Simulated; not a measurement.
# BaTiO3: response to strain

BaTiO3 is deformed so: equal xx and yy strain of -2 %. What stress and forces result, by LAPW, PAW and all-electron datasets made for the crystal?

Method: DFT PBE, scalar-relativistic.

### Step 1. Starting point

Symmetry: Pm-3m, No. 221, cubic system. Conventional cell: a = 4.007 Å, b = 4.007 Å, c = 4.007 Å, α = 90.00°, β = 90.00°, γ = 90.00°. Around Ba (site symmetry m-3m) lie 12 O at 2.83 Å. Ti (site symmetry m-3m) has 6 O at 2.00 Å as nearest neighbours. O (site symmetry 4/mmm) has 2 Ti at 2.00 Å and 4 Ba at 2.83 Å as nearest neighbours.

Coordinates:

```xyz
5
Lattice="4.0073 0.0000 0.0000 0.0000 4.0073 0.0000 0.0000 0.0000 4.0073" Properties=species:S:1:pos:R:3 pbc="T T T"
Ba    2.0036    2.0036    2.0036
Ti    0.0000    0.0000    0.0000
O     2.0036    0.0000    0.0000
O     0.0000    2.0036    0.0000
O     0.0000    0.0000    2.0036
```

Atoms are numbered in the order of the input: Ba1, Ti2, O3, O4, O5.

### Step 2. The deformed structure

Space group Pm-3m before, P4/mmm after.

### Step 3. Full-potential LAPW

input.yaml reads:

```yaml
crystal:
  lattice:
    - [3.927154, 0.0, 0.0]
    - [0.0, 3.927154, 0.0]
    - [0.0, 0.0, 4.0073]
  atoms:
    - { symbol: Ba, position: [0.5, 0.5, 0.5] }
    - { symbol: Ti, position: [0.0, 0.0, 0.0] }
    - { symbol: O, position: [0.5, 0.0, 0.0] }
    - { symbol: O, position: [0.0, 0.5, 0.0] }
    - { symbol: O, position: [0.0, 0.0, 0.5] }
kpoints:
  mp_grid: { grid: [8, 8, 8] }
  band_path:
    path:
      - [0.0, 0.0, 0.0]
      - [0.0, 0.5, 0.0]
      - [0.5, 0.5, 0.0]
      - [0.0, 0.0, 0.0]
      - [0.0, 0.0, 0.5]
      - [0.0, 0.5, 0.5]
      - [0.5, 0.5, 0.5]
      - [0.0, 0.0, 0.5]
      - [0.0, 0.5, 0.0]
    npoints: 5
scf:
  occupations: { method: fermi_dirac, width: 0.05 }
hamiltonian:
  xc: pbe
  pseudopotentials: { kind: all_electron, lapw: { basis_error: 0.001 } }
output:
  forces: true
  stress: true
  eigenvalues: true
```

Run with:

```bash
> dft run input.yaml --threads 2 --pin off --max-ram 6144MiB --backend cpu --events-out ev --progress --plain --runs-dir out
```

Standard output:

```text
LAPW: plane waves up to 10.272 Å⁻¹, error target 1.0e-3 eV per atom; small_component_spin mean_spin; O in spheres of 0.915 Å, 8 of its electrons in bands, Dirac shells []; Ti in spheres of 1.048 Å, 20 of its electrons in bands, Dirac shells []; Ba in spheres of 1.138 Å, 28 of its electrons in bands, Dirac shells []
Engine: dft
Pseudopotentials: kind: all_electron
Pseudopotential: Ba, LAPW, valence charge 28, Koelling and Harmon's equation, gaussian nucleus
Pseudopotential: Ti, LAPW, valence charge 20, Koelling and Harmon's equation, gaussian nucleus
Pseudopotential: O, LAPW, valence charge 8, Koelling and Harmon's equation, gaussian nucleus
Functional definition: PBE
  parameter kappa = 0.804
  parameter beta = 0.06672455060314922
  exchange = pbe_x(kappa = kappa, mu = beta*pi^2/3)
  correlation = pbe_c(beta = beta)
Crystal: 5 atoms, lattice volume = 61.803 Å³
Basis set: ecut = 401.9704458730148 eV, 1157 PW (Γ), exchange–correlation at level 2
Bands: 44, of which v1, the nominal top of the filled ones, is band 36 counted from 1 (35 counted from 0)
Symmetry: 16 space group operations
Space group: P4/mmm (ITA 123), of the structure as read, at distance tolerance 4.0e-5 Å
k-points: 75 of 512
Non-local potential: Ba, projectors of the file, none
Non-local potential: Ti, projectors of the file, none
Non-local potential: O, projectors of the file, none
Initial density: superposition of atomic densities (chi_scale 0.1, normalization cell, long waves kept (reshape's long-wave potential 0.00 eV rms))
Initial wavefunctions: plane waves of lowest kinetic energy (no species holds an atomic orbital)
Functional: x = pbe(κ = 0.804, μ = 0.2195149727645171), c = pbe(β = 0.06672455060314922)
iter 1 solved again at ethr=1.88e-2 eV; its pass at ethr=1.00e-1 eV (dr2=1.35e1 eV) is discarded
SCF iter   1: F=—  HF=-250765.068482 eV  |F-HF|=—  |Δ(HF+E_count)|=         —  Δρ=1.38e-1  dr2=1.35e1  ethr=1.88e-2  ⟨swp⟩=2.0  Hψ=21409  notcnv=0
preconditioner: auto → Resta (q_TF=auto, 2.799 Å⁻¹)  ε∞=3.3  [insulator: Δε(μ)=6.053 eV  Ē_g=19.047 eV  σ=0.050 eV  W_gap=1.00  n_scr=26 (ndim 8)  ℏωp=29.1 eV  f_vac=0.000  D(μ)=0.00/eV (n_scr^D=0)  ε∞_Penn≈3.3]
SCF iter   2: F=—  HF=-250760.971624 eV  |F-HF|=—  |Δ(HF+E_count)|=    4.10e0  Δρ=8.97e-2  dr2=6.90e0  ethr=1.88e-2  ⟨swp⟩=3.0  Hψ=11363  notcnv=0
preconditioner: auto → Kerker (q_TF=auto, 2.799 Å⁻¹)  [metal: Δε(μ)=0.029 eV  Ē_g=12.408 eV  σ=0.050 eV  W_gap=0.14  n_scr=26 (ndim 8)  ℏωp=26.7 eV  f_vac=0.000  D(μ)=1.07/eV (n_scr^D=6)]
SCF iter   3: F=—  HF=-250759.198722 eV  |F-HF|=—  |Δ(HF+E_count)|=    1.77e0  Δρ=5.19e-2  dr2=2.04e0  ethr=9.59e-3  ⟨swp⟩=3.0  Hψ=10154  notcnv=0
SCF iter   4: F=—  HF=-250758.757970 eV  |F-HF|=—  |Δ(HF+E_count)|=   4.41e-1  Δρ=2.50e-2  dr2=4.79e-1  ethr=2.83e-3  ⟨swp⟩=2.1  Hψ=10759  notcnv=0
SCF iter   5: F=—  HF=-250758.805722 eV  |F-HF|=—  |Δ(HF+E_count)|=         —  Δρ=1.76e-2  dr2=2.86e-1  ethr=6.66e-4  ⟨swp⟩=3.0  Hψ=11301  notcnv=0
the basis was enlarged: its passes take 169.5 KiB over the memory plan, 2 of 2 planned eigensolver slots
SCF iter   6: F=—  HF=-250758.723529 eV  |F-HF|=—  |Δ(HF+E_count)|=   8.22e-2  Δρ=6.76e-3  dr2=4.47e-2  ethr=3.97e-4  ⟨swp⟩=2.0  Hψ=10356  notcnv=0
SCF iter   7: F=—  HF=-250758.712658 eV  |F-HF|=—  |Δ(HF+E_count)|=   1.09e-2  Δρ=2.36e-3  dr2=6.46e-3  ethr=6.21e-5  ⟨swp⟩=2.0  Hψ=10648  notcnv=0
SCF iter   8: F=—  HF=-250758.711199 eV  |F-HF|=—  |Δ(HF+E_count)|=   1.46e-3  Δρ=1.14e-3  dr2=1.89e-3  ethr=8.97e-6  ⟨swp⟩=2.2  Hψ=10305  notcnv=0
SCF iter   9: F=—  HF=-250758.710995 eV  |F-HF|=—  |Δ(HF+E_count)|=   2.04e-4  Δρ=8.92e-4  dr2=8.36e-4  ethr=2.62e-6  ⟨swp⟩=2.3  Hψ=10405  notcnv=0
iter 10 solved again at ethr=1.90e-8 eV; its pass at ethr=1.16e-6 eV (dr2=1.37e-5 eV) is discarded
SCF iter  10: F=—  HF=-250758.710770 eV  |F-HF|=—  |Δ(HF+E_count)|=   2.25e-4  Δρ=1.17e-4  dr2=1.36e-5  ethr=1.90e-8  ⟨swp⟩=2.0  Hψ=16962  notcnv=0
SCF iter  11: F=—  HF=-250758.710758 eV  |F-HF|=—  |Δ(HF+E_count)|=   1.17e-5  Δρ=2.17e-5  dr2=2.59e-7  ethr=1.89e-8  ⟨swp⟩=2.0  Hψ=10275  notcnv=0
SCF iter  12: F=-250758.710758 eV  HF=-250758.710758 eV  |F-HF|=3.90e-8  |Δ(HF+E_count)|=   2.70e-7  Δρ=7.27e-6  dr2=3.12e-8  ethr=3.60e-10  ⟨swp⟩=3.0  Hψ=10986  notcnv=0
SCF 1 converged in 12 iterations: F = -250758.710758 eV  dr2 = 3.12e-8
NSCF: frozen V_eff on 41 k-points
SCF converged after 12 iterations
Free energy (F): -250758.710758 eV
Harris-Foulkes:  -250758.710758 eV  (|F-HF|=3.90e-8)
Internal energy: -250758.710758 eV  (E = F + TS)
E sigma→0 (E₀):  -250758.710758 eV
Fermi energy:    13.823336 eV
--- Per-component energies (eV) ---
  E_band       = -8635.697140
  E_kinetic    = 265486.992322
  E_xc         = -7244.828342
  E_electrostatic = -509000.874738  (all electrons and nuclei)
  E_smearing   = -0.000000  (= −TS)
  E_closure    = 0.000000  (closes the sum)
  E_atoms      = -250719.731630  (free atoms, spherical and without spin; not in F)
  Σ components = -250758.710758   (vs F -250758.710758, Δ=0.00e0)
  Basis errors (estimates in eV, not in F): energy 5.2e-4 per atom: plane waves 4.8e-4 (2.7e-4 summed), levels above the bands 1.1e-69, relativity 5.6e-8, radial functions 3.7e-5, core shells 6.2e-8; eigenvalues (radial functions only) 9.8e-6; not estimated: angular momenta, meshes, grids; target (lapw.basis_error) 1.0e-3; muffin-tin radii O 0.915 Å, Ti 1.048 Å, Ba 1.138 Å
--- Forces (eV/Å), atoms counted from 1 ---
  atom   1  Ba     0.00000000     0.00000000     0.00000000
  atom   2  Ti    -0.00000000    -0.00000000     0.00000000
  atom   3  O      0.00000000     0.00000000     0.00000000
  atom   4  O      0.00000000     0.00000000     0.00000000
  atom   5  O     -0.00000000     0.00000000     0.00000000
  max |Σ_I F_I| component: 4.93e-30 eV/Å
--- Stress (GPa, compression-positive) ---
       10.579912       0.000000       0.000000
        0.000000      10.579912       0.000000
        0.000000       0.000000       6.131018
  P = ⅓ Tr σ = 9.0969 GPa (90.969 kbar)
--- Band table (eV; the first three rows and the last of 75) ---
  k-point 0: bands = ["-518.2642", "-491.0127", "-491.0127", "-490.9513", "-425.4982", "-425.4900", "-425.4900", "-221.1623", "-158.2860", "-158.2860", "-158.2859", "-67.0784", "-67.0776", "-67.0763", "-67.0763", "-67.0757", "-43.5275", "-19.7791", "-19.7791", "-19.7660", "-11.6870", "-4.0713", "-3.4536", "-3.3530", "3.0595", "3.1363", "3.1363", "10.5945", "10.6325", "10.6325", "11.6395", "11.7128", "11.7128", "12.7723", "12.8002", "12.8002", "14.7288", "14.7288", "14.7662", "17.0030", "17.1620", "17.9786", "18.1886", "20.7582"]
  k-point 1: bands = ["-518.2642", "-491.0127", "-491.0127", "-490.9513", "-425.4982", "-425.4900", "-425.4900", "-221.1623", "-158.2860", "-158.2860", "-158.2859", "-67.0784", "-67.0776", "-67.0763", "-67.0763", "-67.0757", "-43.5274", "-19.7788", "-19.7788", "-19.7739", "-11.6674", "-4.1043", "-3.4489", "-3.3243", "3.1405", "3.1609", "3.1609", "10.3467", "10.5758", "10.5758", "11.5131", "11.5664", "11.5664", "12.3648", "12.6830", "12.6830", "14.7839", "15.0399", "15.0399", "17.1651", "17.4502", "18.2561", "18.4746", "21.1215"]
  k-point 2: bands = ["-518.2642", "-491.0127", "-491.0127", "-490.9513", "-425.4982", "-425.4900", "-425.4900", "-221.1623", "-158.2860", "-158.2860", "-158.2859", "-67.0784", "-67.0776", "-67.0763", "-67.0763", "-67.0757", "-43.5270", "-19.7930", "-19.7781", "-19.7781", "-11.6194", "-4.2175", "-3.4377", "-3.2112", "3.2219", "3.2219", "3.3341", "9.7581", "10.3954", "10.3954", "11.2361", "11.3259", "11.3259", "11.6307", "12.4612", "12.4612", "14.8274", "15.6771", "15.6771", "17.1691", "18.2718", "18.9407", "19.2327", "21.6105"]
  k-point 74: bands = ["-518.2642", "-491.0127", "-491.0127", "-490.9513", "-425.4982", "-425.4900", "-425.4900", "-221.1623", "-158.2860", "-158.2860", "-158.2859", "-67.0783", "-67.0775", "-67.0763", "-67.0763", "-67.0758", "-43.5238", "-19.8406", "-19.8406", "-19.8119", "-11.3650", "-3.1312", "-3.1312", "-3.0810", "2.2716", "2.2716", "2.3471", "8.3262", "8.8414", "9.0393", "10.4096", "10.6059", "10.6059", "12.8440", "12.8440", "12.8929", "17.2773", "17.2773", "17.3714", "19.8252", "19.8252", "19.9507", "20.8295", "21.1655"]
```

It took 32 s on 2 threads of Intel Xeon 6975P-C (Granite Rapids), shared host; peak memory 0.92 GiB.

This run gives: pressure 9.10 GPa; gap 1.84 eV, indirect from A to Γ.

### Step 4. PAW with frozen cores

input.yaml reads:

```yaml
crystal:
  lattice:
    - [3.927154, 0.0, 0.0]
    - [0.0, 3.927154, 0.0]
    - [0.0, 0.0, 4.0073]
  atoms:
    - { symbol: Ba, position: [0.5, 0.5, 0.5] }
    - { symbol: Ti, position: [0.0, 0.0, 0.0] }
    - { symbol: O, position: [0.5, 0.0, 0.0] }
    - { symbol: O, position: [0.0, 0.5, 0.0] }
    - { symbol: O, position: [0.0, 0.0, 0.5] }
kpoints:
  mp_grid: { grid: [8, 8, 8] }
scf:
  occupations: { method: fermi_dirac, width: 0.05 }
hamiltonian:
  xc: pbe
  pseudopotentials: { kind: paw }
output:
  forces: true
  stress: true
  eigenvalues: true
  efg: { contact_densities: true }
```

Run with:

```bash
> dft run input.yaml --threads 2 --pin off --max-ram 6144MiB --backend cpu --events-out ev --progress --plain --runs-dir out
```

Standard output:

```text
Ba: output.efg is read without spin–orbit coupling, which moves field gradients at and beside such atoms by some per cent and up to a factor of two; PAW files take it under magnetization.noncollinear and magnetization.spin_orbit
Engine: dft
Pseudopotentials: kind: paw
Pseudopotential: Ba, paw, valence charge 10, recommended cutoff 420 eV (normal)
Pseudopotential: Ti, paw, valence charge 12, recommended cutoff 420 eV (normal)
Pseudopotential: O, paw, valence charge 6, recommended cutoff 420 eV (normal)
Functional definition: PBE
  parameter kappa = 0.804
  parameter beta = 0.06672455060314922
  exchange = pbe_x(kappa = kappa, mu = beta*pi^2/3)
  correlation = pbe_c(beta = beta)
Crystal: 5 atoms, lattice volume = 61.803 Å³
Basis set: ecut = 420 eV, 1221 PW (Γ), exchange–correlation on 54×54×54 points (8 copies of the dense FFT grid, shifted against one another)
Bands: 25, of which v1, the nominal top of the filled ones, is band 20 counted from 1 (19 counted from 0)
Symmetry: 16 space group operations
Space group: P4/mmm (ITA 123), of the structure as read, at distance tolerance 4.0e-5 Å
k-points: 75 of 512
Non-local potential: Ba, projectors of the file, l = 0: 3, l = 1: 2, l = 2: 2, l = 3: 2
Non-local potential: Ti, projectors of the file, l = 0: 3, l = 1: 2, l = 2: 3, l = 3: 1
Non-local potential: O, projectors of the file, l = 0: 2, l = 1: 2, l = 2: 1
PAW form: soft (Blöchl's): semilocal exchange-correlation on the pseudo side does not see the compensation charge
PAW one-centre angular grid: Ba, 194 points (default); XC on 64 Gauss nodes
PAW one-centre angular grid: Ti, 590 points (default); XC on 64 Gauss nodes
PAW one-centre angular grid: O, 110 points (default); XC on 64 Gauss nodes
Initial density: superposition of atomic densities (neutral atoms: chi_scale 0, normalization atom), corrected by the library's trained network
Initial wavefunctions: pseudopotential atomic-orbital guess
Functional: x = pbe(κ = 0.804, μ = 0.2195149727645171), c = pbe(β = 0.06672455060314922)
SCF iter   1: F=—  HF=-10159.469994 eV  |F-HF|=—  |Δ(HF+E_count)|=         —  Δρ=1.66e-3  dr2=7.61e-4  ethr=1.77e-3  ⟨swp⟩=6.1  Hψ=9331  notcnv=0
preconditioner: auto → Resta (q_TF=auto, 2.537 Å⁻¹)  ε∞=5.9  [insulator: Δε(μ)=1.832 eV  Ē_g=12.079 eV  σ=0.050 eV  W_gap=1.00  n_scr=18 (ndim 8)  ℏωp=26.7 eV  f_vac=0.000  D(μ)=0.00/eV (n_scr^D=0)  ε∞_Penn≈5.9]
SCF iter   2: F=—  HF=-10159.470239 eV  |F-HF|=—  |Δ(HF+E_count)|=   2.45e-4  Δρ=8.20e-4  dr2=2.04e-4  ethr=1.90e-6  ⟨swp⟩=2.1  Hψ=3884  notcnv=0
SCF iter   3: F=—  HF=-10159.470361 eV  |F-HF|=—  |Δ(HF+E_count)|=   1.23e-4  Δρ=1.19e-4  dr2=1.47e-5  ethr=5.11e-7  ⟨swp⟩=2.9  Hψ=3062  notcnv=0
SCF iter   4: F=—  HF=-10159.471048 eV  |F-HF|=—  |Δ(HF+E_count)|=   6.87e-4  Δρ=5.30e-5  dr2=1.28e-6  ethr=3.68e-8  ⟨swp⟩=2.0  Hψ=3291  notcnv=0
iter 5 did not close the SCF: its close was put off for the readings that it lacked (scf_convergence_deferred on its scf_iter line)
SCF iter   5: F=-10159.471048 eV  HF=-10159.471048 eV  |F-HF|=4.13e-9  |Δ(HF+E_count)|=   8.48e-8  Δρ=1.03e-5  dr2=2.61e-8  ethr=3.20e-9  ⟨swp⟩=2.0  Hψ=2813  notcnv=0
SCF iter   6: F=-10159.471048 eV  HF=-10159.471048 eV  |F-HF|=1.33e-10  |Δ(HF+E_count)|=   9.68e-9  Δρ=2.31e-6  dr2=2.55e-9  ethr=6.54e-11  ⟨swp⟩=5.6  Hψ=8306  notcnv=0
SCF 1 converged in 6 iterations: F = -10159.471048 eV  dr2 = 2.55e-9
SCF converged after 6 iterations
Free energy (F): -10159.471048 eV
Harris-Foulkes:  -10159.471048 eV  (|F-HF|=1.33e-10)
Internal energy: -10159.471048 eV  (E = F + TS)
E sigma→0 (E₀):  -10159.471048 eV
Fermi energy:    11.801287 eV
--- Per-component energies (eV) ---
  E_band       = -118.319009
  E_kinetic    = 974.367677
  E_local      = -2049.736175  (includes V_loc(G=0)·N_el)
  E_nonlocal   = 203.752535
  E_hartree    = 805.328953
  E_xc         = -492.723863
  E_vxc        = -547.866589  (∫ρ·V_xc dr)
  E_paw        = -6745.030423  (= ΣΔE_a)
  E_vpaw       = -309.502935  (= ΣTr[D̂ρ^β])
  E_aug_tail   = 0.007484  (compensation charges beyond the density's cutoff)
  E_ewald      = -2855.437235
  E_smearing   = -0.000000  (= −TS)
  E_closure    = -0.000000  (closes the sum)
  Σ components = -10159.471048   (vs F -10159.471048, Δ=0.00e0)
--- Forces (eV/Å), atoms counted from 1 ---
  atom   1  Ba     0.00000000     0.00000000     0.00000000
  atom   2  Ti     0.00000000     0.00000000     0.00000000
  atom   3  O      0.00000000    -0.00000000     0.00000000
  atom   4  O      0.00000000     0.00000000     0.00000000
  atom   5  O     -0.00000000     0.00000000     0.00000000
  max |Σ_I F_I| component: 2.05e-29 eV/Å
--- Stress (GPa, compression-positive) ---
       10.579558       0.000000       0.000000
        0.000000      10.579558       0.000000
        0.000000       0.000000       6.122470
  P = ⅓ Tr σ = 9.0939 GPa (90.939 kbar)
--- PAW observables at the nuclei: V_zz in 10²¹ V/m², potentials from the cell's mean, atoms counted from 1 ---
  atom   1  Ba V_zz =    +0.384479   η = 0.0000   by run symmetry: allowed
            electrostatic potential = -9628.786907 V   contact ρ = 2065458.447565 e/Å³
  atom   2  Ti V_zz =    +1.912762   η = 0.0000   by run symmetry: allowed
            electrostatic potential = -2530.987006 V   contact ρ = 56791.562436 e/Å³
  atom   3  O  V_zz =    +1.931941   η = 0.3550   by run symmetry: allowed
            electrostatic potential = -628.730384 V   contact ρ = 2157.332919 e/Å³
  atom   4  O  V_zz =    +1.931941   η = 0.3550   by run symmetry: allowed
            electrostatic potential = -628.730384 V   contact ρ = 2157.332919 e/Å³
  atom   5  O  V_zz =    +2.865267   η = 0.0000   by run symmetry: allowed
            electrostatic potential = -628.776787 V   contact ρ = 2157.287993 e/Å³
--- Band table (eV; the first three rows and the last of 75) ---
  k-point 0: bands = ["-45.5466", "-21.7967", "-21.7967", "-21.7829", "-13.7063", "-6.0967", "-5.4772", "-5.3767", "1.0381", "1.1149", "1.1149", "8.5727", "8.6103", "8.6103", "9.6153", "9.6885", "9.6885", "10.7488", "10.7770", "10.7770", "12.7101", "12.7101", "12.7473", "14.9840", "15.1431"]
  k-point 1: bands = ["-45.5465", "-21.7964", "-21.7964", "-21.7907", "-13.6867", "-6.1296", "-5.4725", "-5.3480", "1.1192", "1.1396", "1.1396", "8.3246", "8.5535", "8.5535", "9.4888", "9.5422", "9.5422", "10.3417", "10.6603", "10.6603", "12.7649", "13.0205", "13.0205", "15.1461", "15.4308"]
  k-point 2: bands = ["-45.5462", "-21.8095", "-21.7957", "-21.7957", "-13.6386", "-6.2427", "-5.4613", "-5.2349", "1.2007", "1.2007", "1.3128", "7.7354", "8.3728", "8.3728", "9.2123", "9.3023", "9.3023", "9.6072", "10.4380", "10.4380", "12.8083", "13.6564", "13.6564", "15.1500", "16.2515"]
  k-point 74: bands = ["-45.5434", "-21.8569", "-21.8569", "-21.8277", "-13.3839", "-5.1547", "-5.1547", "-5.1047", "0.2500", "0.2500", "0.3254", "6.3039", "6.8166", "7.0148", "8.3862", "8.5829", "8.5829", "10.8188", "10.8188", "10.8672", "15.2533", "15.2533", "15.3467", "17.8043", "17.8043"]
```

It took 3 s on 2 threads of Intel Xeon 6975P-C (Granite Rapids), shared host; peak memory 0.54 GiB.

Read from it: pressure 9.09 GPa; gap on the k mesh 1.84 eV; Vzz Ba1 0.38 (η = 0.00), Ti2 1.91 (η = 0.00), O3 1.93 (η = 0.36), O5 2.87 (η = 0.00) (10²¹ V/m²).

[end of part 1 of 2]
